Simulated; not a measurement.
**The gallium atom (doublet): density functionals in def2-SVP**

Aim: run the gallium atom (doublet) with a set of functionals in one basis and compare levels, spin and time.

Method: def2-SVP, all electrons in the functionals, frozen cores in the correlation of double hybrids and RPA; program: unnamed code, Gaussian basis.

The runs, in order: SPW92, PBE, BLYP, revPBE, r2SCAN, B97M-V, PBE0, B3LYP, r2SCANh, r2SCAN0, BHLYP, CAM-B3LYP, wB97X-V, wB97M-V, HSE06, B2PLYP, PBE-QIDH.

## 1. The atom

A free atom, in its lowest state of this spin that the program finds. No spin-orbit coupling is included. The filled d shell of Ga may be among the frozen orbitals whatever the setting's name suggests; the logs give the count.

1 atom, charge 0, spin multiplicity 2.

No dispersion term is added; B97M-V, wB97X-V, wB97M-V hold VV10 nonlocal correlation. B3LYP takes the VWN-RPA correlation. HSE06 is the plane-wave form.

## 2. SPW92 (unrestricted)

in.yaml reads:

```yaml
crystal:
  periodic: [false, false, false]
  atoms:
    - {symbol: Ga, position_ang: [0.000000, 0.000000, 0.000000]}
basis:
  gaussian: {orbitals: def2-SVP}
magnetization: {spin_polarized: true, initial_magnetization: 1}
hamiltonian: {xc: {name: SPW92}}
```

Run with:

```console
$ dft run in.yaml --threads 1 --pin off --events-out ev --progress --plain --max-ram 2393MiB
```

Standard output:

```text
Functional definition: SPW92
  name "SPW92"
  cite "Dirac, Proc. Camb. Phil. Soc. 26, 376 (1930) doi:10.1017/S0305004100016108"
  cite "Slater, Phys. Rev. 81, 385 (1951) doi:10.1103/PhysRev.81.385"
  cite "Perdew & Wang, Phys. Rev. B 45, 13244 (1992) doi:10.1103/PhysRevB.45.13244"
  exchange = slater_x
  correlation = pw_c
294 factors; their error is unknown
mean field evaluation 1: about -52286.8976 eV, gradient 1.5e1 eV
mean field evaluation 2: about -52286.4760 eV, gradient 2.0e1 eV
mean field evaluation 4: about -52287.2456 eV, gradient 1.9e0 eV
mean field evaluation 8: about -52287.2285 eV, gradient 9.0e-2 eV
mean field evaluation 16: about -52287.2287 eV, gradient 3.6e-2 eV
mean field evaluation 32: about -52287.2286 eV, gradient 7.4e-6 eV
mean field -52287.22862193 eV, -1921.5202102995 hartree, gradient 5.9e-5 eV, S^2 0.750803; 3 other end points of the search recorded, 0 dependent functions left out
reference -52287.22864263 eV, -1921.5202110600 hartree; 16, 15 occupied and 16, 17 virtual orbitals, 294 factors
Total energy: -52287.22864263 eV, -1921.5202110600 hartree
```

Wall time 0.45 s (1 thread of Arm Neoverse V2, shared host).

From the report: ⟨S²⟩ of the determinant 0.751 (pure doublet: 0.75).

## 3. PBE (unrestricted)

Edit in.yaml of step 2 so:

```diff
@@ -7,2 +7,3 @@
 magnetization: {spin_polarized: true, initial_magnetization: 1}
-hamiltonian: {xc: {name: SPW92}}
+hamiltonian: {xc: {name: PBE}}
+output: {orbitals: {seedname: orbitals}}
```

The command is unchanged.

Standard output:

```text
Functional definition: PBE
  name "PBE"
  cite "Perdew, Burke & Ernzerhof, Phys. Rev. Lett. 77, 3865 (1996) doi:10.1103/PhysRevLett.77.3865"
  parent pbe
  parameter kappa = 0.804
  parameter beta = 0.06672455060314922
  exchange = pbe_x(kappa = kappa, mu = beta*pi^2/3)
  correlation = pbe_c(beta = beta)
294 factors; their error is unknown
mean field evaluation 1: about -52361.7481 eV, gradient 1.3e1 eV
mean field evaluation 2: about -52361.5005 eV, gradient 1.7e1 eV
mean field evaluation 4: about -52362.0532 eV, gradient 9.0e-2 eV
mean field evaluation 8: about -52361.9971 eV, gradient 4.1e-4 eV
mean field evaluation 16: about -52361.9971 eV, gradient 2.9e-5 eV
mean field evaluation 32: about -52361.9971 eV, gradient 1.5e-5 eV
mean field -52361.99709881 eV, -1924.2679011449 hartree, gradient 1.5e-5 eV, S^2 0.752012; 3 other end points of the search recorded, 0 dependent functions left out
reference -52361.99712339 eV, -1924.2679020482 hartree; 16, 15 occupied and 16, 17 virtual orbitals, 294 factors
Total energy: -52361.99712339 eV, -1924.2679020482 hartree
```

Run time: 0.69 s. Hardware: 1 thread of Arm Neoverse V2, shared host.

From the report: ⟨S²⟩ of the determinant 0.752 (pure doublet: 0.75).

## 4. BLYP (unrestricted)

Edit in.yaml of step 3 so:

```diff
@@ -7,3 +7,2 @@
 magnetization: {spin_polarized: true, initial_magnetization: 1}
-hamiltonian: {xc: {name: PBE}}
-output: {orbitals: {seedname: orbitals}}
+hamiltonian: {xc: {name: BLYP}}
```

The command is unchanged.

Standard output:

```text
Functional definition: BLYP
  name "BLYP"
  cite "Becke, Phys. Rev. A 38, 3098 (1988) doi:10.1103/PhysRevA.38.3098"
  cite "Lee, Yang & Parr, Phys. Rev. B 37, 785 (1988) doi:10.1103/PhysRevB.37.785"
  parameter beta = 0.0042
  parameter a = 0.04918
  parameter b = 0.132
  parameter c = 0.2533
  parameter d = 0.349
  exchange = b88_x(beta = beta)
  correlation = lyp_c(a = a, b = b, c = c, d = d)
294 factors; their error is unknown
mean field evaluation 1: about -52371.7747 eV, gradient 1.4e1 eV
mean field evaluation 2: about -52371.4608 eV, gradient 1.9e1 eV
mean field evaluation 4: about -52372.1440 eV, gradient 8.0e-2 eV
mean field evaluation 8: about -52372.0879 eV, gradient 4.7e-4 eV
mean field evaluation 16: about -52372.0879 eV, gradient 2.5e-5 eV
mean field evaluation 32: about -52372.0878 eV, gradient 4.1e-2 eV
mean field -52372.08786670 eV, -1924.6387300252 hartree, gradient 2.4e-5 eV, S^2 0.751364; 5 other end points of the search recorded, 0 dependent functions left out
reference -52372.08806121 eV, -1924.6387371733 hartree; 16, 15 occupied and 16, 17 virtual orbitals, 294 factors
Total energy: -52372.08806121 eV, -1924.6387371733 hartree
```

It took 0.93 s on 1 thread of Arm Neoverse V2, shared host.

From the report: ⟨S²⟩ of the determinant 0.751 (pure doublet: 0.75).

## 5. revPBE (unrestricted)

Edit in.yaml of step 4 so:

```diff
@@ -7,2 +7,2 @@
 magnetization: {spin_polarized: true, initial_magnetization: 1}
-hamiltonian: {xc: {name: BLYP}}
+hamiltonian: {xc: {name: revPBE}}
```

Same command.

Standard output:

```text
Functional definition: revPBE
  name "revPBE"
  cite "Zhang & Yang, Phys. Rev. Lett. 80, 890 (1998) doi:10.1103/PhysRevLett.80.890"
  cite "Perdew, Burke & Ernzerhof, Phys. Rev. Lett. 77, 3865 (1996) doi:10.1103/PhysRevLett.77.3865"
  parameter kappa = 1.245
  parameter beta = 0.06672455060314922
  exchange = pbe_x(kappa = kappa, mu = beta*pi^2/3)
  correlation = pbe_c(beta = beta)
294 factors; their error is unknown
mean field evaluation 1: about -52366.0161 eV, gradient 1.2e1 eV
mean field evaluation 2: about -52365.8019 eV, gradient 1.6e1 eV
mean field evaluation 4: about -52366.2935 eV, gradient 1.0e-1 eV
mean field evaluation 8: about -52366.2373 eV, gradient 1.8e-5 eV
mean field evaluation 16: about -52366.1641 eV, gradient 2.5e0 eV
mean field -52366.23728356 eV, -1924.4237250604 hartree, gradient 1.8e-5 eV, S^2 0.752426; 2 other end points of the search recorded, 0 dependent functions left out
reference -52366.23731400 eV, -1924.4237261791 hartree; 16, 15 occupied and 16, 17 virtual orbitals, 294 factors
Total energy: -52366.23731400 eV, -1924.4237261791 hartree
```

It took 0.6 s on 1 thread of Arm Neoverse V2, shared host.

From the report: ⟨S²⟩ of the determinant 0.752 (pure doublet: 0.75).

## 6. r2SCAN (unrestricted)

Edit in.yaml of step 5 so:

```diff
@@ -7,2 +7,2 @@
 magnetization: {spin_polarized: true, initial_magnetization: 1}
-hamiltonian: {xc: {name: revPBE}}
+hamiltonian: {xc: {name: r2SCAN}}
```

Same command.

Standard output:

```text
Functional definition: r2SCAN
  name "r2SCAN"
  cite "Furness, Kaplan, Ning, Perdew & Sun, J. Phys. Chem. Lett. 11, 8208 (2020) doi:10.1021/acs.jpclett.0c02405"
  cite "Furness, Kaplan, Ning, Perdew & Sun, J. Phys. Chem. Lett. 11, 9248 (2020) doi:10.1021/acs.jpclett.0c03077"
  parent r2scan
  parameter k0 = 0.174
  parameter k1 = 0.065
  parameter a1 = 4.9479
  exchange = r2scan_x(k0 = k0, k1 = k1, a1 = a1)
  correlation = r2scan_c
294 factors; their error is unknown
mean field evaluation 1: about -52369.4766 eV, gradient 8.6e0 eV
mean field evaluation 2: about -52369.4295 eV, gradient 1.1e1 eV
mean field evaluation 4: about -52369.6528 eV, gradient 1.0e-1 eV
mean field evaluation 8: about -52369.5939 eV, gradient 2.2e-4 eV
mean field evaluation 16: about -52369.5939 eV, gradient 4.6e-5 eV
mean field evaluation 32: about -52369.4515 eV, gradient 3.9e0 eV
mean field -52369.59392711 eV, -1924.5470794356 hartree, gradient 6.1e-6 eV, S^2 0.754870; 4 other end points of the search recorded, 0 dependent functions left out
reference -52369.59393839 eV, -1924.5470798502 hartree; 16, 15 occupied and 16, 17 virtual orbitals, 294 factors
Total energy: -52369.59393839 eV, -1924.5470798502 hartree
```

Wall time 2.3 s (1 thread of Arm Neoverse V2, shared host).

From the report: ⟨S²⟩ of the determinant 0.755 (pure doublet: 0.75).

## 7. B97M-V (unrestricted)

Edit in.yaml of step 6 so:

```diff
@@ -7,2 +7,2 @@
 magnetization: {spin_polarized: true, initial_magnetization: 1}
-hamiltonian: {xc: {name: r2SCAN}}
+hamiltonian: {xc: {name: B97M-V}}
```

Same command.

Standard output:

```text
Functional definition: B97M-V
  name "B97M-V"
  cite "Mardirossian & Head-Gordon, J. Chem. Phys. 142, 074111 (2015) doi:10.1063/1.4907719"
  cite "Becke, J. Chem. Phys. 107, 8554 (1997) doi:10.1063/1.475007"
  cite "Vydrov & Van Voorhis, J. Chem. Phys. 133, 244103 (2010) doi:10.1063/1.3521275"
  # Of w^i u^j: cxij and so on, Table III.
  parameter cx00 = 1.000
  parameter cx01 = 1.308
  parameter cx02 = 1.901
  parameter cx10 = 0.416
  parameter cx11 = 3.070
  parameter css00 = 1.000
  parameter css02 = -1.855
  parameter css10 = -5.668
  parameter css32 = -20.497
  parameter css42 = -20.364
  parameter cos00 = 1.000
  parameter cos01 = 1.573
  parameter cos03 = -6.298
  parameter cos10 = 2.535
  parameter cos32 = -6.427
  parameter b = 6.0
  parameter c = 0.01
  gx(w, u) = cx00 + cx01*u + cx02*u^2 + (cx10 + cx11*u)*w
  gss(w, u) = css00 + css02*u^2 + css10*w + (css32*w^3 + css42*w^4)*u^2
  gos(w, u) = cos00 + cos01*u + cos03*u^3 + cos10*w + cos32*w^3*u^2
  exchange = spin_sum(e_x_unif_s*gx(b97_w, b97_u_x))
  correlation = spin_sum(e_c_pw_mod_same_spin*gss(b97_w, b97_u_same))
      + integral(e_c_pw_mod_opposite_spin*gos(b97_w_opposite, b97_u_opposite)) + vv10(b, c)
294 factors; their error is unknown
mean field evaluation 1: about -52359.7858 eV, gradient 7.1e0 eV
mean field evaluation 2: about -52359.7598 eV, gradient 8.6e0 eV
mean field evaluation 4: about -52359.8935 eV, gradient 7.2e-2 eV
mean field evaluation 8: about -52359.8368 eV, gradient 1.2e-4 eV
mean field evaluation 16: about -52359.8368 eV, gradient 1.7e-5 eV
mean field -52359.83680837 eV, -1924.1885119355 hartree, gradient 2.0e-5 eV, S^2 0.752379; 3 other end points of the search recorded, 0 dependent functions left out
reference -52359.83684312 eV, -1924.1885132125 hartree; 16, 15 occupied and 16, 17 virtual orbitals, 294 factors
Total energy: -52359.83684312 eV, -1924.1885132125 hartree
```

Wall time 2.8 s (1 thread of Arm Neoverse V2, shared host).

From the report: ⟨S²⟩ of the determinant 0.752 (pure doublet: 0.75).

## 8. PBE0 (unrestricted)

Edit in.yaml of step 7 so:

```diff
@@ -7,2 +7,3 @@
 magnetization: {spin_polarized: true, initial_magnetization: 1}
-hamiltonian: {xc: {name: B97M-V}}
+hamiltonian: {xc: {name: PBE0}}
+output: {orbitals: {seedname: orbitals}}
```

Launched as before.

Standard output:

```text
Functional definition: PBE0
  name "PBE0"
  cite "Adamo & Barone, J. Chem. Phys. 110, 6158 (1999) doi:10.1063/1.478522"
  cite "Perdew, Burke & Ernzerhof, Phys. Rev. Lett. 77, 3865 (1996) doi:10.1103/PhysRevLett.77.3865"
  parent pbe
  parameter a = 0.25
  parameter kappa = 0.804
  parameter beta = 0.06672455060314922
  exchange = (1 - a)*pbe_x(kappa = kappa, mu = beta*pi^2/3) + a*exact_x
  correlation = pbe_c(beta = beta)
221 factors; integrals over basis functions are off by at most 5.4e-4 eV
mean field evaluation 1: about -52362.9173 eV, gradient 6.7e0 eV
mean field evaluation 2: about -52362.9211 eV, gradient 7.4e0 eV
mean field evaluation 4: about -52363.0207 eV, gradient 4.7e-2 eV
mean field evaluation 8: about -52363.0207 eV, gradient 2.4e-4 eV
mean field -52363.02065857 eV, -1924.3055162722 hartree, gradient 2.1e-5 eV, S^2 0.753056; 0 other end points of the search recorded, 0 dependent functions left out
reference -52363.02067675 eV, -1924.3055169405 hartree; 16, 15 occupied and 16, 17 virtual orbitals, 221 factors
Total energy: -52363.02067675 eV, -1924.3055169405 hartree
```

Wall time 0.39 s (1 thread of Arm Neoverse V2, shared host).

From the report: ⟨S²⟩ of the determinant 0.753 (pure doublet: 0.75).

## 9. B3LYP (unrestricted)

Edit in.yaml of step 8 so:

```diff
@@ -7,3 +7,2 @@
 magnetization: {spin_polarized: true, initial_magnetization: 1}
-hamiltonian: {xc: {name: PBE0}}
-output: {orbitals: {seedname: orbitals}}
+hamiltonian: {xc: {name: B3LYP}}
```

The command is unchanged.

Standard output:

```text
Functional definition: B3LYP
  name "B3LYP"
  cite "Stephens, Devlin, Chabalowski & Frisch, J. Phys. Chem. 98, 11623 (1994) doi:10.1021/j100096a001"
  cite "Becke, Phys. Rev. A 38, 3098 (1988) doi:10.1103/PhysRevA.38.3098"
  cite "Lee, Yang & Parr, Phys. Rev. B 37, 785 (1988) doi:10.1103/PhysRevB.37.785"
  cite "Vosko, Wilk & Nusair, Can. J. Phys. 58, 1200 (1980) doi:10.1139/p80-159"
  parameter a0 = 0.2
  parameter ax = 0.72
  parameter ac = 0.81
  exchange = (1 - a0 - ax)*slater_x + ax*b88_x + a0*exact_x
  correlation = (1 - ac)*vwn_rpa_c + ac*lyp_c
221 factors; integrals over basis functions are off by at most 5.4e-4 eV
mean field evaluation 1: about -52371.2563 eV, gradient 8.6e0 eV
mean field evaluation 2: about -52371.2201 eV, gradient 1.0e1 eV
mean field evaluation 4: about -52371.4012 eV, gradient 6.1e-2 eV
mean field evaluation 8: about -52371.4011 eV, gradient 1.5e-4 eV
mean field evaluation 16: about -52371.4011 eV, gradient 2.7e-5 eV
mean field -52371.40113426 eV, -1924.6134930735 hartree, gradient 1.3e-5 eV, S^2 0.751958; 2 other end points of the search recorded, 0 dependent functions left out
reference -52371.40127879 eV, -1924.6134983849 hartree; 16, 15 occupied and 16, 17 virtual orbitals, 221 factors
Total energy: -52371.40127879 eV, -1924.6134983849 hartree
```

Wall time 0.6 s (1 thread of Arm Neoverse V2, shared host).

From the report: ⟨S²⟩ of the determinant 0.752 (pure doublet: 0.75).

## 10. r2SCANh (unrestricted)

Edit in.yaml of step 9 so:

```diff
@@ -7,2 +7,2 @@
 magnetization: {spin_polarized: true, initial_magnetization: 1}
-hamiltonian: {xc: {name: B3LYP}}
+hamiltonian: {xc: {name: r2SCANh}}
```

The command is unchanged.

Standard output:

```text
Functional definition: r2SCANh
  name "r2SCANh"
  cite "Bursch, Neugebauer, Ehlert & Grimme, J. Chem. Phys. 156, 134105 (2022) doi:10.1063/5.0086040"
  cite "Furness, Kaplan, Ning, Perdew & Sun, J. Phys. Chem. Lett. 11, 8208 (2020) doi:10.1021/acs.jpclett.0c02405"
  cite "Furness, Kaplan, Ning, Perdew & Sun, J. Phys. Chem. Lett. 11, 9248 (2020) doi:10.1021/acs.jpclett.0c03077"
  parent r2scan
  parameter a = 0.1
  parameter k0 = 0.174
  parameter k1 = 0.065
  parameter a1 = 4.9479
  exchange = (1 - a)*r2scan_x(k0 = k0, k1 = k1, a1 = a1) + a*exact_x
  correlation = r2scan_c
221 factors; integrals over basis functions are off by at most 5.4e-4 eV
mean field evaluation 1: about -52369.1858 eV, gradient 6.9e0 eV
mean field evaluation 2: about -52369.1928 eV, gradient 8.0e0 eV
mean field evaluation 4: about -52369.3119 eV, gradient 7.7e-2 eV
mean field evaluation 8: about -52369.3095 eV, gradient 6.0e-4 eV
mean field evaluation 16: about -52369.3095 eV, gradient 5.8e-5 eV
mean field evaluation 32: about -52369.3094 eV, gradient 6.4e-2 eV
mean field -52369.30950311 eV, -1924.5366270463 hartree, gradient 6.2e-5 eV, S^2 0.755030; 3 other end points of the search recorded, 0 dependent functions left out
reference -52369.30951335 eV, -1924.5366274228 hartree; 16, 15 occupied and 16, 17 virtual orbitals, 221 factors
Total energy: -52369.30951335 eV, -1924.5366274228 hartree
```

Run time: 2.4 s. Hardware: 1 thread of Arm Neoverse V2, shared host.

From the report: ⟨S²⟩ of the determinant 0.755 (pure doublet: 0.75).

## 11. r2SCAN0 (unrestricted)

Edit in.yaml of step 10 so:

```diff
@@ -7,2 +7,2 @@
 magnetization: {spin_polarized: true, initial_magnetization: 1}
-hamiltonian: {xc: {name: r2SCANh}}
+hamiltonian: {xc: {name: r2SCAN0}}
```

Same command.

Standard output:

```text
Functional definition: r2SCAN0
  name "r2SCAN0"
  cite "Bursch, Neugebauer, Ehlert & Grimme, J. Chem. Phys. 156, 134105 (2022) doi:10.1063/5.0086040"
  cite "Furness, Kaplan, Ning, Perdew & Sun, J. Phys. Chem. Lett. 11, 8208 (2020) doi:10.1021/acs.jpclett.0c02405"
  cite "Furness, Kaplan, Ning, Perdew & Sun, J. Phys. Chem. Lett. 11, 9248 (2020) doi:10.1021/acs.jpclett.0c03077"
  parent r2scan
  parameter a = 0.25
  parameter k0 = 0.174
  parameter k1 = 0.065
  parameter a1 = 4.9479
  exchange = (1 - a)*r2scan_x(k0 = k0, k1 = k1, a1 = a1) + a*exact_x
  correlation = r2scan_c
221 factors; integrals over basis functions are off by at most 5.4e-4 eV
mean field evaluation 1: about -52368.8125 eV, gradient 4.8e0 eV
mean field evaluation 2: about -52368.8531 eV, gradient 4.8e0 eV
mean field evaluation 4: about -52368.8979 eV, gradient 4.5e-2 eV
mean field evaluation 8: about -52368.8960 eV, gradient 4.9e-4 eV
mean field -52368.89597783 eV, -1924.5214302728 hartree, gradient 2.1e-5 eV, S^2 0.755273; 0 other end points of the search recorded, 0 dependent functions left out
reference -52368.89598653 eV, -1924.5214305922 hartree; 16, 15 occupied and 16, 17 virtual orbitals, 221 factors
Total energy: -52368.89598653 eV, -1924.5214305922 hartree
```

Wall time 0.96 s (1 thread of Arm Neoverse V2, shared host).

From the report: ⟨S²⟩ of the determinant 0.755 (pure doublet: 0.75).

## 12. BHLYP (unrestricted)

Edit in.yaml of step 11 so:

```diff
@@ -7,2 +7,2 @@
 magnetization: {spin_polarized: true, initial_magnetization: 1}
-hamiltonian: {xc: {name: r2SCAN0}}
+hamiltonian: {xc: {name: BHLYP}}
```

Launched as before.

Standard output:

```text
Functional definition: BHLYP
  name "BHLYP"
  cite "Becke, J. Chem. Phys. 98, 1372 (1993) doi:10.1063/1.464304"
  cite "Becke, Phys. Rev. A 38, 3098 (1988) doi:10.1103/PhysRevA.38.3098"
  cite "Lee, Yang & Parr, Phys. Rev. B 37, 785 (1988) doi:10.1103/PhysRevB.37.785"
  parameter a = 0.5
  exchange = (1 - a)*b88_x + a*exact_x
  correlation = lyp_c
221 factors; integrals over basis functions are off by at most 5.4e-4 eV
mean field evaluation 1: about -52369.2955 eV, gradient 4.0e0 eV
mean field evaluation 2: about -52369.3380 eV, gradient 3.4e0 eV
mean field evaluation 4: about -52369.3610 eV, gradient 1.9e-2 eV
mean field evaluation 8: about -52369.3610 eV, gradient 2.9e-4 eV
mean field -52369.36100539 eV, -1924.5385197204 hartree, gradient 2.9e-5 eV, S^2 0.753180; 0 other end points of the search recorded, 0 dependent functions left out
reference -52369.36110190 eV, -1924.5385232669 hartree; 16, 15 occupied and 16, 17 virtual orbitals, 221 factors
Total energy: -52369.36110190 eV, -1924.5385232669 hartree
```

Wall time 0.39 s (1 thread of Arm Neoverse V2, shared host).

From the report: ⟨S²⟩ of the determinant 0.753 (pure doublet: 0.75).

## 13. CAM-B3LYP (unrestricted)

Edit in.yaml of step 12 so:

```diff
@@ -7,2 +7,2 @@
 magnetization: {spin_polarized: true, initial_magnetization: 1}
-hamiltonian: {xc: {name: BHLYP}}
+hamiltonian: {xc: {name: CAM-B3LYP}}
```

Same command.

Standard output:

```text
Functional definition: CAM-B3LYP
  name "CAM-B3LYP"
  cite "Yanai, Tew & Handy, Chem. Phys. Lett. 393, 51 (2004) doi:10.1016/j.cplett.2004.06.011"
  cite "Iikura, Tsuneda, Yanai & Hirao, J. Chem. Phys. 115, 3540 (2001) doi:10.1063/1.1383587"
  cite "Becke, Phys. Rev. A 38, 3098 (1988) doi:10.1103/PhysRevA.38.3098"
  cite "Lee, Yang & Parr, Phys. Rev. B 37, 785 (1988) doi:10.1103/PhysRevB.37.785"
  cite "Vosko, Wilk & Nusair, Can. J. Phys. 58, 1200 (1980) doi:10.1139/p80-159"
  parameter alpha = 0.19
  parameter beta = 0.46
  parameter omega = 0.33/bohr
  parameter ac = 0.81
  # Exact exchange under (alpha + beta erf(omega r))/r, Becke's under what is left of 1/r.
  exchange = (1 - alpha - beta)*b88_x + beta*b88_x_sr(omega) + alpha*exact_x + beta*exact_x_lr(omega)
  correlation = (1 - ac)*vwn5_c + ac*lyp_c
221 factors; integrals over basis functions are off by at most 5.4e-4 eV
69 factors; integrals over basis functions are off by at most 5.9e-5 eV
mean field evaluation 1: about -52373.0050 eV, gradient 7.9e0 eV
mean field evaluation 2: about -52373.0233 eV, gradient 8.1e0 eV
mean field evaluation 4: about -52373.1429 eV, gradient 2.9e-2 eV
mean field evaluation 8: about -52373.1428 eV, gradient 3.2e-4 eV
mean field -52373.14281077 eV, -1924.6774985046 hartree, gradient 5.3e-5 eV, S^2 0.752616; 0 other end points of the search recorded, 0 dependent functions left out
reference -52373.14288041 eV, -1924.6775010639 hartree; 16, 15 occupied and 16, 17 virtual orbitals, 221 factors
Total energy: -52373.14288041 eV, -1924.6775010639 hartree
```

It took 0.48 s on 1 thread of Arm Neoverse V2, shared host.

From the report: ⟨S²⟩ of the determinant 0.753 (pure doublet: 0.75).

## 14. wB97X-V (unrestricted)

Edit in.yaml of step 13 so:

```diff
@@ -7,2 +7,2 @@
 magnetization: {spin_polarized: true, initial_magnetization: 1}
-hamiltonian: {xc: {name: CAM-B3LYP}}
+hamiltonian: {xc: {name: wB97X-V}}
```

The command is unchanged.

Standard output:

```text
Functional definition: wB97X-V
  name "wB97X-V"
  cite "Mardirossian & Head-Gordon, Phys. Chem. Chem. Phys. 16, 9904 (2014) doi:10.1039/C3CP54374A"
  cite "Becke, J. Chem. Phys. 107, 8554 (1997) doi:10.1063/1.475007"
  cite "Vydrov & Van Voorhis, J. Chem. Phys. 133, 244103 (2010) doi:10.1063/1.3521275"
  parameter omega = 0.3/bohr
  parameter cx = 0.167
  parameter cx1 = 0.603
  parameter cx2 = 1.194
  parameter css0 = 0.556
  parameter css1 = -0.257
  parameter cos0 = 1.219
  parameter cos1 = -1.850
  parameter b = 6.0
  parameter c = 0.01
  exchange = spin_sum(e_x_unif_sr(omega)*poly(b97_u_x, 1 - cx, cx1, cx2)) + cx*exact_x_sr(omega) + exact_x_lr(omega)
  correlation = spin_sum(e_c_pw_same_spin*poly(b97_u_same, css0, css1))
      + integral(e_c_pw_opposite_spin*poly(b97_u_opposite, cos0, cos1)) + vv10(b, c)
221 factors; integrals over basis functions are off by at most 5.4e-4 eV
55 factors; integrals over basis functions are off by at most 1.0e-4 eV
mean field evaluation 1: about -52364.7925 eV, gradient 6.5e0 eV
mean field evaluation 2: about -52364.8547 eV, gradient 6.1e0 eV
mean field evaluation 4: about -52364.9263 eV, gradient 3.4e-2 eV
mean field evaluation 8: about -52364.9259 eV, gradient 9.3e-4 eV
mean field -52364.92594791 eV, -1924.3755343640 hartree, gradient 1.3e-5 eV, S^2 0.752711; 0 other end points of the search recorded, 0 dependent functions left out
reference -52364.92594820 eV, -1924.3755343746 hartree; 16, 15 occupied and 16, 17 virtual orbitals, 221 factors
Total energy: -52364.92594820 eV, -1924.3755343746 hartree
```

It took 1.3 s on 1 thread of Arm Neoverse V2, shared host.

From the report: ⟨S²⟩ of the determinant 0.753 (pure doublet: 0.75).

(Part 1 of 2 ends here.)
